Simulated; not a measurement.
# Rh (Rhodium) (100): surface energy and levels, part 2 of 2

This session takes Rh (Rhodium) and sets out to cut the (100) surface, relax it and get its surface energy and levels.

DFT LDA, scalar-relativistic, plane waves, PAW. The steps go on from the part before.

## (5) Relaxing the (100) slab

The COD entry's cell or inner coordinates are ideal or old and differ from later refinements, so a difference from it is no clean test against experiment.

input.yaml

```yaml
crystal:
  lattice:
    - [2.6542592381, 0.0, 0.0]
    - [0.0, 2.6542592381, 0.0]
    - [0.0, 0.0, 26.2610682379]
  atoms:
    - { symbol: Rh, position: [0.5, 0.5, 0.2855938659] }
    - { symbol: Rh, position: [0.0, 0.0, 0.3570625772] }
    - { symbol: Rh, position: [0.5, 0.5, 0.4285312886] }
    - { symbol: Rh, position: [0.0, 0.0, 0.5] }
    - { symbol: Rh, position: [0.5, 0.5, 0.5714687114] }
    - { symbol: Rh, position: [0.0, 0.0, 0.6429374228] }
    - { symbol: Rh, position: [0.5, 0.5, 0.7144061341] }
basis:
  ecutwfc: 420
kpoints:
  mp_grid: { grid: [13, 13, 1] }
hamiltonian:
  xc: lda
scf:
  occupations: { method: gaussian, width: 0.1 }
output:
  forces: true
  eigenvalues: true
  write_density: true
  write_potential: true
  elf: true
  volumetric_format: npy
relax:
  adjacent_minimum: "off"
  f_tol: 0.02
  max_steps: 60
efield:
  axis: 3
  dipole_correction: true
```

Started as:

```bash
$ dft run input.yaml --threads 1 --pin off --max-ram 2560MiB --backend cpu --events-out ev --progress --plain --runs-dir out
```

The program printed:

```text
Warning: RAYON_NUM_THREADS=1 ignored (pool sized by the plan → 1); use --threads N
Engine: dft, x86_64-unknown-linux-gnu
Pseudopotentials: kind: paw
Pseudopotential: Rh, paw, valence charge 17, recommended cutoff 420 eV (normal), Rh.paw
Functional definition: SPW92
  exchange = slater_x
  correlation = pw_c
Crystal: 7 atoms, lattice volume = 185.012 Å³
Basis set: ecut = 420 eV, 3611 PW (Γ)
Bands: 72, of which v1, the nominal top of the filled ones, is band 60 counted from 1 (59 counted from 0)
Symmetry: 8 space group operations
k-points: 28 of 169
Non-local potential: Rh, projectors of the file, l = 0: 3, l = 1: 2, l = 2: 2, l = 3: 1
PAW form: soft (Blöchl's): semilocal exchange-correlation on the pseudo side does not see the compensation charge
PAW frozen core: Rh, regenerated for the run's functional, and the local potential with it (the file was generated under x = pbe(κ = 0.804, μ = 0.2195149727645171), c = pbe(β = 0.06672455060314922))
PAW one-centre angular grid: Rh, 590 points (default); XC on 64 Gauss nodes
Initial density: superposition of atomic densities (neutral atoms: chi_scale 0, normalization atom), corrected by the library's trained network
Initial wavefunctions: pseudopotential atomic-orbital guess
Functional: x = slater, c = lda
SCF iter   1: F=—  HF=-43947.892680 eV  |F-HF|=—  |Δ(HF+E_count)|=         —  Δρ=1.09e-2  dr2=6.78e-1  ethr=1.77e-3  p=0.000 e·Å  D=2.43e-14 V/Å  ΔV_dip=-0.00 eV  dr2_dipole=3.55e-7  V_vac-E_F(+/−)=4.97/4.97 eV  ⟨swp⟩=8.0  Hψ=9150  notcnv=0  defer=20
efield: sawtooth ramp at fractional position 0.9500 (placed from the atoms, in the widest stretch of the axis that holds none; the zero of the levels goes with the place), width 0.1000; the density the first Hamiltonian is built on has a dipole p = 0.000 e·Å; the dipole correction subtracts the counter field D = 2.43e-14 V/Å, which shifts the + side's vacuum level by -0.00 eV against the − side's; the planar-averaged density in the ramp window peaks in size at 9.3e-5 e/Å³
preconditioner: auto → LDOS  [metal: Δε(μ)=0.006 eV  Ē_g=6.015 eV  σ=0.100 eV  W_gap=0.03  n_scr=48 (ndim 8)  ℏωp=21.7 eV  f_vac=0.452  D(μ)=8.77/eV (n_scr^D=84)  β→1.0]
SCF iter   2: F=—  HF=-43947.876400 eV  |F-HF|=—  |Δ(HF+E_count)|=   1.63e-2  Δρ=8.95e-3  dr2=1.19e-1  ethr=5.69e-4  p=0.000 e·Å  D=9.98e-6 V/Å  ΔV_dip=-0.00 eV  dr2_dipole=1.46e-6  V_vac-E_F(+/−)=5.41/5.41 eV  ⟨swp⟩=2.0  Hψ=3351  notcnv=0  defer=119
SCF iter   3: F=—  HF=-43947.844952 eV  |F-HF|=—  |Δ(HF+E_count)|=   3.14e-2  Δρ=1.35e-3  dr2=3.85e-3  ethr=1.00e-4  p=0.000 e·Å  D=2.50e-6 V/Å  ΔV_dip=-0.00 eV  dr2_dipole=1.22e-7  V_vac-E_F(+/−)=5.36/5.36 eV  ⟨swp⟩=3.3  Hψ=4509  notcnv=0  defer=119
SCF iter   4: F=—  HF=-43947.844335 eV  |F-HF|=—  |Δ(HF+E_count)|=   6.17e-4  Δρ=3.86e-4  dr2=9.33e-4  ethr=3.24e-6  p=0.000 e·Å  D=2.00e-6 V/Å  ΔV_dip=-0.00 eV  dr2_dipole=2.65e-9  V_vac-E_F(+/−)=5.40/5.40 eV  ⟨swp⟩=2.9  Hψ=3598  notcnv=0  defer=119
SCF iter   5: F=—  HF=-43947.844252 eV  |F-HF|=—  |Δ(HF+E_count)|=   8.32e-5  Δρ=1.50e-4  dr2=9.86e-5  ethr=7.84e-7  p=0.000 e·Å  D=1.41e-6 V/Å  ΔV_dip=-0.00 eV  dr2_dipole=3.34e-11  V_vac-E_F(+/−)=5.43/5.43 eV  ⟨swp⟩=2.1  Hψ=2591  notcnv=0  defer=119
SCF iter   6: F=—  HF=-43947.844257 eV  |F-HF|=—  |Δ(HF+E_count)|=   5.23e-6  Δρ=6.58e-5  dr2=1.97e-5  ethr=8.28e-8  p=0.000 e·Å  D=3.91e-7 V/Å  ΔV_dip=-0.00 eV  dr2_dipole=7.71e-11  V_vac-E_F(+/−)=5.45/5.45 eV  ⟨swp⟩=2.1  Hψ=2714  notcnv=0  defer=107
iter 7 did not close the SCF: its close was put off until two iterations running show no level that it waits for move by more than its bar (scf_convergence_deferred on its scf_iter line)
SCF iter   7: F=-43947.844253 eV  HF=-43947.844252 eV  |F-HF|=1.30e-6  |Δ(HF+E_count)|=   5.01e-6  Δρ=2.22e-5  dr2=1.10e-6  ethr=8.40e-9  p=0.000 e·Å  D=2.35e-7 V/Å  ΔV_dip=-0.00 eV  dr2_dipole=1.59e-10  V_vac-E_F(+/−)=5.45/5.45 eV  ⟨swp⟩=21.2  Hψ=20317  notcnv=0
iter 8 did not close the SCF: its close was put off until two iterations running show no level that it waits for move by more than its bar (scf_convergence_deferred on its scf_iter line)
SCF iter   8: F=-43947.844254 eV  HF=-43947.844254 eV  |F-HF|=1.64e-7  |Δ(HF+E_count)|=   1.70e-6  Δρ=7.87e-6  dr2=1.54e-7  ethr=9.23e-10  p=0.000 e·Å  D=1.09e-7 V/Å  ΔV_dip=-0.00 eV  dr2_dipole=9.23e-13  V_vac-E_F(+/−)=5.46/5.46 eV  ⟨swp⟩=12.1  Hψ=17072  notcnv=0
SCF iter   9: F=-43947.844254 eV  HF=-43947.844254 eV  |F-HF|=7.42e-10  |Δ(HF+E_count)|=   2.51e-7  Δρ=2.51e-6  dr2=1.70e-8  ethr=1.29e-10  p=0.000 e·Å  D=4.44e-8 V/Å  ΔV_dip=-0.00 eV  dr2_dipole=3.33e-12  V_vac-E_F(+/−)=5.46/5.46 eV  ⟨swp⟩=10.1  Hψ=15195  notcnv=0
SCF 1 converged in 9 iterations: F = -43947.844254 eV  dr2 = 1.70e-8
relax step   1: F+E_penalty+E_count = -43947.84425406 eV  Δ(F+E_penalty+E_count) = +0.000e0 eV  max|allowed force component| = 6.548e-1 eV/Å  Δτ_max = 0.0000 Å  (9 SCF iters, dr2 threshold 1.00e-5 eV, accepted)
[... 12 lines left out ...]
relax step   2: F+E_penalty+E_count = -43947.88421926 eV  Δ(F+E_penalty+E_count) = -3.997e-2 eV  max|allowed force component| = 3.270e-1 eV/Å  Δτ_max = 0.1014 Å  (6 SCF iters, dr2 threshold 2.68e-5 eV, accepted)
[... 9 lines left out ...]
relax step   3: F+E_penalty+E_count = -43947.89688544 eV  Δ(F+E_penalty+E_count) = -1.267e-2 eV  max|allowed force component| = 1.218e-2 eV/Å  Δτ_max = 0.0369 Å  (5 SCF iters, dr2 threshold 6.68e-6 eV, accepted)
[... 12 lines left out ...]
relax step   4: F+E_penalty+E_count = -43947.89688935 eV  Δ(F+E_penalty+E_count) = -3.914e-6 eV  max|allowed force component| = 1.190e-2 eV/Å  Δτ_max = 0.0000 Å  (6 SCF iters, accepted)
WARN: The output density's exchange-correlation potential varies sharply where the density is thin. Do not read a vacuum level from v_tot or v_xc, or from such a field of the output density. On a cell that repeats whose density bears no net charge and no dipole along the vacuum's axis use v_es (v_loc + v_h of the components); under efield.dipole_correction with no amplitude use v_es + v_field, which holds any external_charges[].barrier, or the levels of the report's work_function block, which leave it out; under a non-zero efield.amplitude the vacuum is tilted and has no level; on a cell that repeats and bears such a dipole with no correction it is tilted too, and efield.dipole_correction with no amplitude gives each side of its ramp a level where efield: is served; in a cell that repeats whose density bears a net charge (total_charge, or a fill off its count) it is curved and has none; of a slab under crystal.periodic whose density bears no net charge use v_es, which has a level on each side, short of where the two are joined; of another it falls or rises all the way out and has none; of a slab beside external_charges read slab_vacuum_level instead, which it has where they leave it neutral. The grid or the basis barely resolves most such structure, and the values can differ between equally converged runs; as a rule a tighter scf.convergence.dr2_threshold does not remove it. Where the density itself ripples (under the LDA too) a higher basis.ecutwfc lessens it. The files hold the spikes' plane waves up to the density's cutoff. Files: v_tot_of_output_density and the like, and their columns of v_z.tsv (output.write_potential); v_xc_of_output_density and the like, and their columns of v_comp_z.tsv (output.write_potential_components). Measured: with its Gaussian average of σ = 0.25 Å subtracted twice, the exchange-correlation potential is over 0.1 eV at 66 of the grid points where the equally averaged density (valence and model cores) is under 1e-3 e/Å³, and 0.190 eV at the most among them, at an averaged density of 1.7e-5 e/Å³. The input density's (outcome.potential() and, of a run that writes arrays, v_tot and v_xc) is over 0.1 eV, so measured, at 66 points of its own thin density, 0.190 eV at the most. See output.write_potential in the manual, Limitations
SCF converged after 6 iterations
Free energy (F): -43947.896889 eV
Harris-Foulkes:  -43947.896889 eV  (|F-HF|=1.53e-10)
Internal energy: -43947.850209 eV  (E = F + TS)
E sigma→0 (E₀):  -43947.873549 eV
Entropy (-TS):   -0.046680 eV (-6.669 meV/atom)
Fermi energy:    8.889527 eV
Dipole field:    D = 0.000000 V/Å  (p = 0.000000 e·Å, saw-weighted, corrected)
Work function:   Φ+ = 5.4667 eV   Φ− = 5.4667 eV
Levels:          The Fermi level and band energies are counted from a zero that moves with the ramp; work functions are not
--- Per-component energies (eV) ---
  E_band       = -2195.177025
  E_kinetic    = 4019.058267
  E_local      = -214252.933921  (includes V_loc(G=0)·N_el)
  E_nonlocal   = 2526.072076
  E_hartree    = 104690.140489
  E_xc         = -1544.050729
  E_vxc        = -1946.792485  (∫ρ·V_xc dr)
  E_paw        = -24248.590510  (= ΣΔE_a)
  E_vpaw       = -1920.870079  (= ΣTr[D̂ρ^β])
  E_aug_tail   = 0.005159  (compensation charges beyond the density's cutoff)
  E_efield     = 0.000000  (sawtooth field / dipole correction)
  E_vefield    = 0.000000  (∫n·V_field dr)
  E_ewald      = 84858.091585
  E_core_change = 4.357375  (= ΣΔE_core)
  E_smearing   = -0.046680  (= −TS)
  E_closure    = -0.000000  (closes the sum)
  Σ components = -43947.896889   (vs F -43947.896889, Δ=0.00e0)
--- Forces (eV/Å), atoms counted from 1 ---
  atom   1  Rh    -0.00000000     0.00000000    -0.00634683
  atom   2  Rh     0.00000000     0.00000000     0.00449354
  atom   3  Rh     0.00000000     0.00000000     0.01189535
  atom   4  Rh    -0.00000000     0.00000000    -0.00000007
  atom   5  Rh    -0.00000000    -0.00000000    -0.01189537
  atom   6  Rh    -0.00000000    -0.00000000    -0.00449346
  atom   7  Rh     0.00000000    -0.00000000     0.00634681
  max |Σ_I F_I| component: 2.37e-8 eV/Å
--- Band table (eV; the first three rows and the last of 28) ---
  k-point 0: bands = ["-69.9928", "-69.9881", "-69.9076", "-69.8720", "-69.7888", "-69.2790", "-69.2790", "-38.2053", "-38.1270", "-37.9221", "-37.7577", "-37.7577", "-37.7417", "-37.7417", "-37.7328", "-37.6399", "-37.6399", "-37.5635", "-37.5635", "-37.5123", "-37.4606", "-37.4606", "-37.0763", "-37.0754", "-37.0445", "-37.0445", "-37.0444", "-37.0444", "0.8022", "1.4826", "2.2774", "2.4890", "2.6312", "2.6400", "2.8962", "3.3235", "3.4013", "3.4288", "4.1007", "4.8115", "5.3468", "5.5580", "5.7215", "5.7215", "6.0729", "6.0729", "6.7639", "6.7639", "6.9308", "7.0883", "7.5924", "7.6412", "7.6412", "7.7771", "7.8746", "7.8975", "8.0351", "8.3800", "8.6160", "8.6160", "8.7925", "9.2109", "9.3574", "9.4067", "9.4067", "9.5158", "9.5669", "9.8368", "9.8368", "10.8554", "11.7663", "14.2017"]
[... 3 lines left out ...]
--- Relaxed structure (4 steps of the walk, 4 accepted, 0 SCFs on fresh bases) ---
  F+E_penalty+E_count = -43947.89688935 eV   max|allowed force component| = 1.190e-2 eV/Å
  atoms:
    - { symbol: Rh, position: [0.5, 0.5, 0.2880518256680561] }
    - { symbol: Rh, position: [-8.973373354444738e-19, 1.2438853533920452e-34, 0.3565957690726698] }
    - { symbol: Rh, position: [0.5, 0.5, 0.42815313741227917] }
    - { symbol: Rh, position: [3.681965161576353e-25, -2.0731422556534085e-35, 0.5000000001915413] }
    - { symbol: Rh, position: [0.5, 0.5, 0.5718468627062313] }
    - { symbol: Rh, position: [8.97336972090561e-19, -2.0731422556534085e-35, 0.6434042307383082] }
    - { symbol: Rh, position: [0.5, 0.5, 0.7119481742109145] }
```

Run time: 3.4 min. Hardware: 1 thread of Intel Xeon Platinum 8259CL at 2.50GHz (Skylake/Cascade Lake), shared host; peak memory 0.59 GiB.

Step by step:

```
step  E - E(step 1) (eV/cell)  largest force component (eV/Å)
   1                   0.0000                          0.6548
   2                  -0.0400                          0.3270
   3                  -0.0526                          0.0122
   4                  -0.0526                          0.0119
```

Step 1 is the start.

Read from this run: work function 5.47 eV.

Plane-averaged electrostatic potential energy of an electron across the slab, counted from the Fermi level:

(z (Å), V (eV)): (1.75, 5.47), (2.33, 5.47), (2.63, 5.47), (3.21, 5.47), (3.50, 5.47), (4.09, 5.46), (4.67, 5.44), (4.96, 5.41), (5.54, 5.20), (5.84, 4.88), (6.42, 2.70), (7.00, -10.07), (7.29, -19.24), (7.88, -18.44), (8.17, -9.80), (8.75, -9.95), (9.05, -18.74), (9.63, -19.99), (10.21, -4.21), (10.50, -6.15), (11.09, -21.87), (11.38, -22.11), (11.96, -6.58), (12.55, -10.48), (12.84, -19.24), (13.42, -19.24), (13.71, -10.48), (14.30, -6.58), (14.88, -22.11), (15.17, -21.87), (15.76, -6.15), (16.05, -4.21), (16.63, -19.99), (17.22, -18.74), (17.51, -9.95), (18.09, -9.80), (18.38, -18.44), (18.97, -19.24), (19.26, -10.07), (19.84, 2.70), (20.43, 4.88), (20.72, 5.20), (21.30, 5.41), (21.59, 5.44), (22.18, 5.46), (22.76, 5.47), (23.05, 5.47), (23.63, 5.47), (23.93, 5.47), (24.51, 5.47)

Density in a lattice plane of the grid's cell (edges 2.65 and 26.26 Å, at 0.500 of the third edge), which holds Rh.

Ten even steps from '0' (0.00 e/Å³) to '9' (11.34 e/Å³):
```
000000
000000
000000
000000
000000
005950
000000
001210
002520
000000
002520
001210
000000
005950
000000
000000
000000
000000
000000
000000
```
Columns run along the first of these edges and rows up along the second, over one cell in 6 and 20 even steps from the bottom left corner. Atoms in the plane (fractional): Rh at (0.50, 0.29), Rh at (0.50, 0.43), Rh at (0.50, 0.57), Rh at (0.50, 0.71).

ELF in the same plane.

Values, 12 rows by 6 columns:
```
0.00 0.00 0.00 0.00 0.00 0.00
0.00 0.01 0.01 0.01 0.01 0.01
0.25 0.20 0.25 0.34 0.25 0.20
0.27 0.26 0.23 0.22 0.23 0.26
0.27 0.30 0.68 0.77 0.68 0.30
0.28 0.25 0.21 0.18 0.21 0.25
0.27 0.30 0.68 0.77 0.68 0.30
0.27 0.26 0.23 0.22 0.23 0.26
0.25 0.20 0.25 0.34 0.25 0.20
0.00 0.01 0.01 0.01 0.01 0.01
0.00 0.00 0.00 0.00 0.00 0.00
0.00 0.00 0.00 0.00 0.00 0.00
```
Columns run along the first of these edges and rows up along the second, over one cell in 6 and 12 even steps from the bottom left corner. Atoms in the plane (fractional): Rh at (0.50, 0.29), Rh at (0.50, 0.43), Rh at (0.50, 0.57), Rh at (0.50, 0.71).

Both are smooth fields of the valence electrons: close to the nuclei they are not physical.

## (6) What the (100) slab gives

γ = (E_slab − N E_bulk) / (2A); here N = 7 and A = 7.05 Å².

|  | as cut | relaxed |
| --- | --- | --- |
| surface energy, mean of both faces | 3.10 J/m² | 3.04 J/m² |
| work function | 5.46 eV | 5.47 eV |
| dipole along +c (e·Å/cell) | 0.000 | 0.000 |

Spacings of the planes, from the bottom up:

| plane | atoms | spacing to the next, as cut (Å) | relaxed (Å) | change (%) | rumpling (Å) |
| --- | --- | --- | --- | --- | --- |
| 1 | Rh | 1.877 | 1.800 | -4.1 | 0.000 |
| 2 | Rh | 1.877 | 1.879 | +0.1 | 0.000 |
| 3 | Rh | 1.877 | 1.887 | +0.5 | 0.000 |
| 4 | Rh | 1.877 | 1.887 | +0.5 | 0.000 |
| 5 | Rh | 1.877 | 1.879 | +0.1 | 0.000 |
| 6 | Rh | 1.877 | 1.800 | -4.1 | 0.000 |
| 7 | Rh |  |  |  | 0.000 |

## (7) Summary of results

This closing draws on all 2 parts.

```
                                 quantity      value
surface energy, (100), cut with Rh on top  3.04 J/m²
 work function, (100), cut with Rh on top    5.47 eV
```

What this shows: On (100) the top spacing contracts by 4.1 %, and relaxation gains 0.060 J/m² a face.
